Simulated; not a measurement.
**CH2B2F2O: one molecule under many settings**

How do the results and run time of CH2B2F2O respond when the settings are drawn wide?

Program: an electronic-structure code, Gaussian basis. Level of theory: the settings change from run to run. These are calculated values, not measurements.

**1. The molecule**

The geometry comes from an earlier relaxation with PBE0-D4 in a triple-zeta def2 set; it is a stationary point, not always the lowest conformer.

8 atoms, charge 0, spin multiplicity 1.

Atoms are counted from 1 here; the program's logs count them from 0.

Bond lengths: F1–B2 1.306 Å, B2–C3 1.587 Å, B2–B5 1.716 Å, C3–O4 1.476 Å, C3–H7 1.093 Å, C3–H8 1.093 Å, O4–B5 1.367 Å, B5–F6 1.314 Å. Angles: F1–B2–C3 132.2°, F1–B2–B5 146.4°, C3–B2–B5 81.4°, B2–C3–O4 90.7°, B2–C3–H7 117.9°, B2–C3–H8 117.9°, O4–C3–H7 109.8°, O4–C3–H8 109.8°, H7–C3–H8 109.0°, C3–O4–B5 98.6°, B2–B5–O4 89.3°, B2–B5–F6 147.7°, O4–B5–F6 123.0°.

Geometry (Å):

```mol
CH2B2F2O
  3D, bonds by distance, orders not assigned

  8  8  0  0  0  0  0  0  0  0999 V2000
   -1.8474   -0.6617    1.1137 F   0  0
   -0.8410   -0.1667    0.4436 B   0  0
    0.5863   -0.7548    0.0759 C   0  0
    0.9340    0.4883   -0.6401 O   0  0
   -0.2298    1.1746   -0.4341 B   0  0
   -0.4343    2.3887   -0.8920 F   0  0
    0.6286   -1.6025   -0.6133 H   0  0
    1.2958   -0.9230    0.8905 H   0  0
  1  2  8  0
  2  3  8  0
  3  4  8  0
  4  5  8  0
  5  6  8  0
  3  7  8  0
  3  8  8  0
  2  5  8  0
M  END
```

**2. r2SCAN0/def2-TZVPD**

in.yaml reads:

```yaml
crystal:
  periodic: [false, false, false]
  atoms:
    - {symbol: F, position_ang: [-1.847369, -0.661720, 1.113717]}
    - {symbol: B, position_ang: [-0.841027, -0.166691, 0.443552]}
    - {symbol: C, position_ang: [0.586293, -0.754808, 0.075853]}
    - {symbol: O, position_ang: [0.934005, 0.488253, -0.640109]}
    - {symbol: B, position_ang: [-0.229794, 1.174650, -0.434111]}
    - {symbol: F, position_ang: [-0.434263, 2.388716, -0.892040]}
    - {symbol: H, position_ang: [0.628558, -1.602547, -0.613309]}
    - {symbol: H, position_ang: [1.295797, -0.922954, 0.890546]}
basis:
  gaussian: {orbitals: def2-TZVPD}
hamiltonian: {xc: {name: r2SCAN0}}
```

Started as:

```bash
> dft run in.yaml --threads 2 --pin off --events-out ev --progress --plain --max-ram 4352MiB
```

Log:

```text
Functional definition: r2SCAN0
  name "r2SCAN0"
  cite "Bursch, Neugebauer, Ehlert & Grimme, J. Chem. Phys. 156, 134105 (2022) doi:10.1063/5.0086040"
  cite "Furness, Kaplan, Ning, Perdew & Sun, J. Phys. Chem. Lett. 11, 8208 (2020) doi:10.1021/acs.jpclett.0c02405"
  cite "Furness, Kaplan, Ning, Perdew & Sun, J. Phys. Chem. Lett. 11, 9248 (2020) doi:10.1021/acs.jpclett.0c03077"
  parent r2scan
  parameter a = 0.25
  parameter k0 = 0.174
  parameter k1 = 0.065
  parameter a1 = 4.9479
  exchange = (1 - a)*r2scan_x(k0 = k0, k1 = k1, a1 = a1) + a*exact_x
  correlation = r2scan_c
1184 factors; their error is unknown
mean field evaluation 1: about -9898.9330 eV, gradient 5.4e1 eV
mean field evaluation 2: about -9895.1584 eV, gradient 7.2e1 eV
mean field evaluation 4: about -9903.9257 eV, gradient 2.9e0 eV
mean field evaluation 8: about -9903.9516 eV, gradient 4.5e-1 eV
mean field evaluation 16: about -9903.9518 eV, gradient 1.7e-5 eV
mean field -9903.95181499 eV, -363.9635160612 hartree, gradient 1.7e-5 eV, S^2 0.000000; 0 other end points of the search recorded, 0 dependent functions left out
reference -9903.95183186 eV, -363.9635166812 hartree; 22, 22 occupied and 227, 227 virtual orbitals, 1184 factors
Total energy: -9903.95183186 eV, -363.9635166812 hartree
```

Wall time 4.6 s (2 threads of Intel Xeon Platinum 8488C, shared host); peak memory 0.48 GiB.

**3. PBE0-DH/aug-cc-pVDZ**

Options: unrestricted orbitals, atoms shaken by 0.08 Å.

in.yaml reads:

```yaml
crystal:
  periodic: [false, false, false]
  atoms:
    - {symbol: F, position_ang: [-1.768169, -0.730152, 1.213839]}
    - {symbol: B, position_ang: [-1.016162, -0.218975, 0.367198]}
    - {symbol: C, position_ang: [0.614938, -0.681914, 0.108570]}
    - {symbol: O, position_ang: [1.026272, 0.515057, -0.637753]}
    - {symbol: B, position_ang: [-0.119555, 1.207811, -0.389473]}
    - {symbol: F, position_ang: [-0.488463, 2.443741, -0.975264]}
    - {symbol: H, position_ang: [0.683840, -1.627185, -0.661187]}
    - {symbol: H, position_ang: [1.204270, -0.878959, 1.002250]}
basis:
  gaussian: {orbitals: aug-cc-pVDZ}
magnetization: {spin_polarized: true, initial_magnetization: 0}
hamiltonian: {xc: {name: PBE0-DH}}
output: {forces: true}
```

The command is unchanged.

Log (excerpt; [...] marks lines left out):

```text
Functional definition: PBE0-DH
  name "PBE0-DH"
  cite "Brémond & Adamo, J. Chem. Phys. 135, 024106 (2011) doi:10.1063/1.3604569"
  cite "Perdew, Burke & Ernzerhof, Phys. Rev. Lett. 77, 3865 (1996) doi:10.1103/PhysRevLett.77.3865"
[...]
1503 factors; integrals over basis functions are off by at most 6.2e-4 eV
[...]
mean field -9890.50813515 eV, -363.4694699395 hartree, gradient 5.0e-6 eV, S^2 0.000000; 0 other end points of the search recorded, 0 dependent functions left out
6 core orbitals not correlated: weight in the atoms' cores, before any rotation towards them, 1.000 or more for the frozen orbitals, at most 0.000 for the correlated occupied ones
reference -9890.50816795 eV, -363.4694711449 hartree; 16, 16 occupied and 134, 134 virtual orbitals, 1503 factors
second order -30.07901450 eV of doubles, -0.00000000 eV of singles
[...]
Total energy: -9894.26804476 eV, -363.6076440693 hartree
Atom 0 at    -1.768169    -0.730152     1.213839 Å, force    -3.226364    -1.605202     2.245953 eV/Å
Atom 1 at    -1.016162    -0.218975     0.367198 Å, force     7.080681     2.950217    -2.291528 eV/Å
Atom 2 at     0.614938    -0.681914     0.108570 Å, force    -1.875427    -3.274158    -2.508427 eV/Å
Atom 3 at     1.026272     0.515057    -0.637753 Å, force    -0.955877     0.389533     1.358256 eV/Å
Atom 4 at    -0.119555     1.207811    -0.389473 Å, force    -2.721290     1.322720    -2.054907 eV/Å
Atom 5 at    -0.488463     2.443741    -0.975264 Å, force     1.224318    -2.113806     1.289119 eV/Å
Atom 6 at     0.683840    -1.627185    -0.661187 Å, force     0.144331     2.182004     1.914676 eV/Å
Atom 7 at     1.204270    -0.878959     1.002250 Å, force     0.329628     0.148692     0.046858 eV/Å
Dipole moment:    -0.070063    -0.474962     0.243870 e Å
```

Wall time 15 s (2 threads of Intel Xeon Platinum 8488C, shared host); peak memory 0.92 GiB.

Largest force 8.006 eV/Å, dipole 2.59 D, ⟨S²⟩ 0.000.

**4. B97M-V/cc-pVDZ**

in.yaml reads:

```yaml
crystal:
  periodic: [false, false, false]
  atoms:
    - {symbol: F, position_ang: [-1.847369, -0.661720, 1.113717]}
    - {symbol: B, position_ang: [-0.841027, -0.166691, 0.443552]}
    - {symbol: C, position_ang: [0.586293, -0.754808, 0.075853]}
    - {symbol: O, position_ang: [0.934005, 0.488253, -0.640109]}
    - {symbol: B, position_ang: [-0.229794, 1.174650, -0.434111]}
    - {symbol: F, position_ang: [-0.434263, 2.388716, -0.892040]}
    - {symbol: H, position_ang: [0.628558, -1.602547, -0.613309]}
    - {symbol: H, position_ang: [1.295797, -0.922954, 0.890546]}
basis:
  gaussian: {orbitals: cc-pVDZ}
hamiltonian: {xc: {name: B97M-V}}
```

The command is unchanged.

Log (excerpt; [...] marks lines left out):

```text
Functional definition: B97M-V
  name "B97M-V"
  cite "Mardirossian & Head-Gordon, J. Chem. Phys. 142, 074111 (2015) doi:10.1063/1.4907719"
  cite "Becke, J. Chem. Phys. 107, 8554 (1997) doi:10.1063/1.475007"
  cite "Vydrov & Van Voorhis, J. Chem. Phys. 133, 244103 (2010) doi:10.1063/1.3521275"
  # Of w^i u^j: cxij and so on, Table III.
[...]
  gx(w, u) = cx00 + cx01*u + cx02*u^2 + (cx10 + cx11*u)*w
  gss(w, u) = css00 + css02*u^2 + css10*w + (css32*w^3 + css42*w^4)*u^2
  gos(w, u) = cos00 + cos01*u + cos03*u^3 + cos10*w + cos32*w^3*u^2
[...]
      + integral(e_c_pw_mod_opposite_spin*gos(b97_w_opposite, b97_u_opposite)) + vv10(b, c)
1011 factors; their error is unknown
[...]
mean field -9904.24000045 eV, -363.9741066817 hartree, gradient 6.2e-5 eV, S^2 0.000000; 0 other end points of the search recorded, 0 dependent functions left out
reference -9904.24004747 eV, -363.9741084093 hartree; 22, 22 occupied and 72, 72 virtual orbitals, 1011 factors
Total energy: -9904.24004747 eV, -363.9741084093 hartree
```

It took 2.9 s on 2 threads of Intel Xeon Platinum 8488C, shared host.

**5. MP2/ANO-RCC-VTZP**

Set apart from the defaults: finite nuclei.

Changes to in.yaml since step 4:

```diff
@@ -12,3 +12,5 @@
 basis:
-  gaussian: {orbitals: cc-pVDZ}
-hamiltonian: {xc: {name: B97M-V}}
+  gaussian: {orbitals: ANO-RCC-VTZP, nuclear_model: gaussian}
+hamiltonian: {xc: {name: HF}}
+correlation: {method: mp2}
+output: {forces: true}
```

Launched as before.

Log (excerpt; [...] marks lines left out):

```text
Functional definition: HF
  name "HF"
  cite "Fock, Z. Phys. 61, 126 (1930) doi:10.1007/BF01340294"
  parent pbe
[...]
1260 factors; integrals over basis functions are off by at most 1.0e-3 eV
[...]
mean field -9868.92802882 eV, -362.6764156593 hartree, gradient 1.4e-6 eV, S^2 0.000000; 0 other end points of the search recorded, 0 dependent functions left out
6 core orbitals not correlated: weight in the atoms' cores, before any rotation towards them, 1.000 or more for the frozen orbitals, at most 0.000 for the correlated occupied ones
reference -9868.92802882 eV, -362.6764156593 hartree; 16, 16 occupied and 186, 186 virtual orbitals, 1260 factors
second order -29.27253533 eV of doubles, -0.00000000 eV of singles
[...]
Total energy: -9898.20056415 eV, -363.7521614912 hartree
Relativity: scalar
Atom 0 at    -1.847369    -0.661720     1.113717 Å, force    -0.117239    -0.054252     0.077114 eV/Å
Atom 1 at    -0.841027    -0.166691     0.443552 Å, force     0.022652     0.089383    -0.052803 eV/Å
Atom 2 at     0.586293    -0.754808     0.075853 Å, force     0.102629    -0.519644     0.190633 eV/Å
Atom 3 at     0.934005     0.488253    -0.640109 Å, force     0.365157     0.070985    -0.194991 eV/Å
Atom 4 at    -0.229794     1.174650    -0.434111 Å, force    -0.241861     0.043681     0.089380 eV/Å
Atom 5 at    -0.434263     2.388716    -0.892040 Å, force    -0.047453     0.178434    -0.059994 eV/Å
Atom 6 at     0.628558    -1.602547    -0.613309 Å, force    -0.001550     0.137201     0.066996 eV/Å
Atom 7 at     1.295797    -0.922954     0.890546 Å, force    -0.082335     0.054211    -0.116335 eV/Å
Dipole moment:     0.018709    -0.377471     0.162286 e Å
```

Wall time 23 s (2 threads of Intel Xeon Platinum 8488C, shared host); peak memory 0.7 GiB.

Largest force 0.563 eV/Å, dipole 1.98 D.

**6. r2SCAN50/cc-pVDZ**

This run has charge -1, multiplicity 2.

Changes to in.yaml since step 5:

```diff
@@ -12,5 +12,6 @@
 basis:
-  gaussian: {orbitals: ANO-RCC-VTZP, nuclear_model: gaussian}
-hamiltonian: {xc: {name: HF}}
-correlation: {method: mp2}
+  gaussian: {orbitals: cc-pVDZ}
+total_charge: -1
+magnetization: {spin_polarized: true, initial_magnetization: 1}
+hamiltonian: {xc: {name: r2SCAN50}}
 output: {forces: true}
```

The command is unchanged.

Log (excerpt; [...] marks lines left out):

```text
Functional definition: r2SCAN50
  name "r2SCAN50"
  cite "Bursch, Neugebauer, Ehlert & Grimme, J. Chem. Phys. 156, 134105 (2022) doi:10.1063/5.0086040"
  cite "Furness, Kaplan, Ning, Perdew & Sun, J. Phys. Chem. Lett. 11, 8208 (2020) doi:10.1021/acs.jpclett.0c02405"
  cite "Furness, Kaplan, Ning, Perdew & Sun, J. Phys. Chem. Lett. 11, 9248 (2020) doi:10.1021/acs.jpclett.0c03077"
  parent r2scan
[...]
864 factors; integrals over basis functions are off by at most 1.0e-3 eV
[...]
mean field -9899.03218858 eV, -363.7827231253 hartree, gradient 5.1e-5 eV, S^2 0.755757; 0 other end points of the search recorded, 0 dependent functions left out
[...]
reference -9899.03219487 eV, -363.7827233563 hartree; 23, 22 occupied and 71, 72 virtual orbitals, 864 factors
Total energy: -9899.03219487 eV, -363.7827233563 hartree
Atom 0 at    -1.847369    -0.661720     1.113717 Å, force    -2.478759    -1.528555     1.790347 eV/Å
Atom 1 at    -0.841027    -0.166691     0.443552 Å, force     1.863844     3.110857    -2.233671 eV/Å
Atom 2 at     0.586293    -0.754808     0.075853 Å, force    -0.088709     0.914351    -0.372785 eV/Å
Atom 3 at     0.934005     0.488253    -0.640109 Å, force     1.981810    -1.033184    -0.413168 eV/Å
Atom 4 at    -0.229794     1.174650    -0.434111 Å, force    -2.006728    -3.233222     2.352638 eV/Å
Atom 5 at    -0.434263     2.388716    -0.892040 Å, force     0.149104     1.856671    -0.905398 eV/Å
Atom 6 at     0.628558    -1.602547    -0.613309 Å, force     0.235599    -0.098271    -0.230515 eV/Å
Atom 7 at     1.295797    -0.922954     0.890546 Å, force     0.343839     0.011353     0.012552 eV/Å
Dipole moment:     0.162785    -0.146526    -0.006113 e Å
```

Run time: 3.4 s. Hardware: 2 threads of Intel Xeon Platinum 8488C, shared host.

Largest force 4.474 eV/Å, ⟨S²⟩ 0.756.

**7. B97/def2-TZVPP**

Changes to in.yaml since step 6:

```diff
@@ -12,6 +12,4 @@
 basis:
-  gaussian: {orbitals: cc-pVDZ}
-total_charge: -1
-magnetization: {spin_polarized: true, initial_magnetization: 1}
-hamiltonian: {xc: {name: r2SCAN50}}
+  gaussian: {orbitals: def2-TZVPP}
+hamiltonian: {xc: {name: B97}}
 output: {forces: true}
```

The command is unchanged.

Log (excerpt; [...] marks lines left out):

```text
Functional definition: B97
  name "B97"
  cite "Becke, J. Chem. Phys. 107, 8554 (1997) doi:10.1063/1.475007"
[...]
      + integral(e_c_pw_opposite_spin*poly(b97_u_opposite, cos0, cos1, cos2))
1099 factors; their error is unknown
[...]
mean field -9906.73234361 eV, -364.0656986035 hartree, gradient 1.3e-5 eV, S^2 0.000000; 0 other end points of the search recorded, 0 dependent functions left out
[...]
reference -9906.73237101 eV, -364.0656996104 hartree; 22, 22 occupied and 192, 192 virtual orbitals, 1099 factors
Total energy: -9906.73237101 eV, -364.0656996104 hartree
Atom 0 at    -1.847369    -0.661720     1.113717 Å, force    -0.233827    -0.116291     0.156863 eV/Å
Atom 1 at    -0.841027    -0.166691     0.443552 Å, force     0.015693     0.084480    -0.047439 eV/Å
Atom 2 at     0.586293    -0.754808     0.075853 Å, force     0.055619    -0.325759     0.123858 eV/Å
Atom 3 at     0.934005     0.488253    -0.640109 Å, force     0.298327     0.135126    -0.194357 eV/Å
Atom 4 at    -0.229794     1.174650    -0.434111 Å, force    -0.119256    -0.021727     0.064537 eV/Å
Atom 5 at    -0.434263     2.388716    -0.892040 Å, force    -0.061180     0.290368    -0.104488 eV/Å
Atom 6 at     0.628558    -1.602547    -0.613309 Å, force     0.016944    -0.028219    -0.010987 eV/Å
Atom 7 at     1.295797    -0.922954     0.890546 Å, force     0.027680    -0.017978     0.012013 eV/Å
Dipole moment:     0.030244    -0.367671     0.152739 e Å
```

It took 6 s on 2 threads of Intel Xeon Platinum 8488C, shared host; peak memory 0.51 GiB.

Largest force 0.381 eV/Å, dipole 1.92 D.

**8. B3LYP/STO-3G**

Changes to in.yaml since step 7:

```diff
@@ -12,4 +12,4 @@
 basis:
-  gaussian: {orbitals: def2-TZVPP}
-hamiltonian: {xc: {name: B97}}
+  gaussian: {orbitals: STO-3G}
+hamiltonian: {xc: {name: B3LYP}}
 output: {forces: true}
```

The command is unchanged.

Log (excerpt; [...] marks lines left out):

```text
Functional definition: B3LYP
  name "B3LYP"
  cite "Stephens, Devlin, Chabalowski & Frisch, J. Phys. Chem. 98, 11623 (1994) doi:10.1021/j100096a001"
  cite "Becke, Phys. Rev. A 38, 3098 (1988) doi:10.1103/PhysRevA.38.3098"
  cite "Lee, Yang & Parr, Phys. Rev. B 37, 785 (1988) doi:10.1103/PhysRevB.37.785"
  cite "Vosko, Wilk & Nusair, Can. J. Phys. 58, 1200 (1980) doi:10.1139/p80-159"
[...]
451 factors; integrals over basis functions are off by at most 1.3e-4 eV
[...]
mean field -9769.00243519 eV, -359.0042178256 hartree, gradient 1.0e-5 eV, S^2 0.000000; 0 other end points of the search recorded, 0 dependent functions left out
[...]
reference -9769.00258205 eV, -359.0042232224 hartree; 22, 22 occupied and 10, 10 virtual orbitals, 451 factors
Total energy: -9769.00258205 eV, -359.0042232224 hartree
Atom 0 at    -1.847369    -0.661720     1.113717 Å, force     0.103962    -0.032593    -0.030796 eV/Å
Atom 1 at    -0.841027    -0.166691     0.443552 Å, force    -0.784910     1.012920    -0.112144 eV/Å
Atom 2 at     0.586293    -0.754808     0.075853 Å, force    -0.172298    -0.617742     0.357232 eV/Å
Atom 3 at     0.934005     0.488253    -0.640109 Å, force     2.035707     0.391042    -1.080811 eV/Å
Atom 4 at    -0.229794     1.174650    -0.434111 Å, force    -1.718768    -0.149374     0.831965 eV/Å
Atom 5 at    -0.434263     2.388716    -0.892040 Å, force    -0.039443     0.227878    -0.085847 eV/Å
Atom 6 at     0.628558    -1.602547    -0.613309 Å, force     0.106915    -0.599963    -0.346939 eV/Å
Atom 7 at     1.295797    -0.922954     0.890546 Å, force     0.468835    -0.232168     0.467340 eV/Å
Dipole moment:    -0.126617    -0.192797     0.143321 e Å
```

It took 0.6 s on 2 threads of Intel Xeon Platinum 8488C, shared host.

Largest force 2.338 eV/Å, dipole 1.30 D.

**9. wB97X/def2-SVP**

Changes to in.yaml since step 8:

```diff
@@ -12,4 +12,4 @@
 basis:
-  gaussian: {orbitals: STO-3G}
-hamiltonian: {xc: {name: B3LYP}}
+  gaussian: {orbitals: def2-SVP}
+hamiltonian: {xc: {name: wB97X}}
 output: {forces: true}
```

Launched as before.

Log (excerpt; [...] marks lines left out):

```text
Functional definition: wB97X
  name "wB97X"
  cite "Chai & Head-Gordon, J. Chem. Phys. 128, 084106 (2008) doi:10.1063/1.2834918"
  cite "Becke, J. Chem. Phys. 107, 8554 (1997) doi:10.1063/1.475007"
[...]
  # The coefficients of nought are those of the uniform gas.
[...]
      + exact_x_lr(omega)
[...]
      + integral(e_c_pw_opposite_spin*poly(b97_u_opposite, 1, cos1, cos2, cos3, cos4))
918 factors; integrals over basis functions are off by at most 9.6e-4 eV
228 factors; integrals over basis functions are off by at most 5.4e-6 eV
[...]
mean field -9895.91092496 eV, -363.6680188030 hartree, gradient 4.0e-5 eV, S^2 0.000000; 0 other end points of the search recorded, 0 dependent functions left out
[...]
reference -9895.91089885 eV, -363.6680178433 hartree; 22, 22 occupied and 72, 72 virtual orbitals, 918 factors
Total energy: -9895.91089885 eV, -363.6680178433 hartree
Atom 0 at    -1.847369    -0.661720     1.113717 Å, force    -0.318018    -0.181003     0.223461 eV/Å
Atom 1 at    -0.841027    -0.166691     0.443552 Å, force     0.072695     0.181956    -0.116777 eV/Å
Atom 2 at     0.586293    -0.754808     0.075853 Å, force     0.085813     0.371761    -0.204690 eV/Å
Atom 3 at     0.934005     0.488253    -0.640109 Å, force    -0.123730    -0.103694     0.100760 eV/Å
Atom 4 at    -0.229794     1.174650    -0.434111 Å, force     0.188046    -0.246629     0.029872 eV/Å
Atom 5 at    -0.434263     2.388716    -0.892040 Å, force    -0.074756     0.312598    -0.108510 eV/Å
Atom 6 at     0.628558    -1.602547    -0.613309 Å, force    -0.003571    -0.257349    -0.161052 eV/Å
Atom 7 at     1.295797    -0.922954     0.890546 Å, force     0.173522    -0.077642     0.236936 eV/Å
Dipole moment:     0.012060    -0.391031     0.171370 e Å
```

Wall time 2.9 s (2 threads of Intel Xeon Platinum 8488C, shared host).

Largest force 0.433 eV/Å, dipole 2.05 D.

**10. BHLYP/x2c-TZVPPall**

Set apart from the defaults: unrestricted orbitals, a point charge of 1.00 e beside it, D3(BJ) dispersion.

Changes to in.yaml since step 9:

```diff
@@ -12,4 +12,4 @@
 basis:
-  gaussian: {orbitals: def2-SVP}
-hamiltonian: {xc: {name: wB97X}}
-output: {forces: true}
+  gaussian: {orbitals: x2c-TZVPPall, point_charges: [{charge: 1.00, position_ang: [5.786, -0.463, -0.099]}]}
+magnetization: {spin_polarized: true, initial_magnetization: 0}
+hamiltonian: {xc: {name: BHLYP}, dispersion: d3bj}
```

The command is unchanged.

Log:

```text
Functional definition: BHLYP
  name "BHLYP"
  cite "Becke, J. Chem. Phys. 98, 1372 (1993) doi:10.1063/1.464304"
  cite "Becke, Phys. Rev. A 38, 3098 (1988) doi:10.1103/PhysRevA.38.3098"
  cite "Lee, Yang & Parr, Phys. Rev. B 37, 785 (1988) doi:10.1103/PhysRevB.37.785"
  parameter a = 0.5
  exchange = (1 - a)*b88_x + a*exact_x
  correlation = lyp_c
1286 factors; their error is unknown
mean field evaluation 1: about -9908.1191 eV, gradient 3.7e1 eV
mean field evaluation 2: about -9907.3705 eV, gradient 4.1e1 eV
mean field evaluation 4: about -9912.7479 eV, gradient 1.9e0 eV
mean field evaluation 8: about -9912.7595 eV, gradient 3.1e-2 eV
mean field evaluation 16: about -9912.8146 eV, gradient 1.1e-4 eV
mean field -9912.81460662 eV, -364.2892176461 hartree, gradient 1.5e-5 eV, S^2 0.000000; 0 other end points of the search recorded, 0 dependent functions left out
reference -9912.81477424 eV, -364.2892238063 hartree; 22, 22 occupied and 192, 192 virtual orbitals, 1286 factors
Total energy: -9912.99059175 eV, -364.2956849805 hartree
Relativity: scalar
```

Wall time 6 s (2 threads of Intel Xeon Platinum 8488C, shared host); peak memory 0.61 GiB.

⟨S²⟩ 0.000.

**11. All runs side by side**

```csv
level,charge,multiplicity,geometry,functions,energy (eV),time
r2SCAN0/def2-TZVPD,0,1,relaxed,249,-9903.952,4.6 s
PBE0-DH/aug-cc-pVDZ,0,1,shaken,156,-9894.268,15 s
B97M-V/cc-pVDZ,0,1,relaxed,94,-9904.240,2.9 s
MP2/ANO-RCC-VTZP,0,1,relaxed,208,-9898.201,23 s
r2SCAN50/cc-pVDZ,-1,2,relaxed,94,-9899.032,3.4 s
B97/def2-TZVPP,0,1,relaxed,214,-9906.732,6 s
B3LYP/STO-3G,0,1,relaxed,32,-9769.003,0.6 s
wB97X/def2-SVP,0,1,relaxed,94,-9895.911,2.9 s
BHLYP/x2c-TZVPPall,0,1,"relaxed, point charge",214,-9912.991,6 s
```

**12. Outcome**

| quantity | value |
| --- | --- |
| runs | 9 |
| quickest | B3LYP/STO-3G, 0.6 s |
| slowest | MP2/ANO-RCC-VTZP, 23 s |
| spread of total energies, same state and geometry | 137.7 eV |
| dipole, same state and geometry | 1.30 to 2.05 D |

MP2/ANO-RCC-VTZP took 38 times as long as B3LYP/STO-3G. The jobs differ in tasks and options as well as level. Total energies at one charge and spin differ by 138 eV between levels, so only differences within one level mean anything. At the PBE0-D4/def2-TZVP geometry and in the same state, runs without warnings or point charges leave forces up to 2.34 eV/Å (B3LYP/STO-3G), against 8.0 eV/Å where the atoms were moved. At that geometry and state the dipole changes by 57 % between the lowest and highest value.
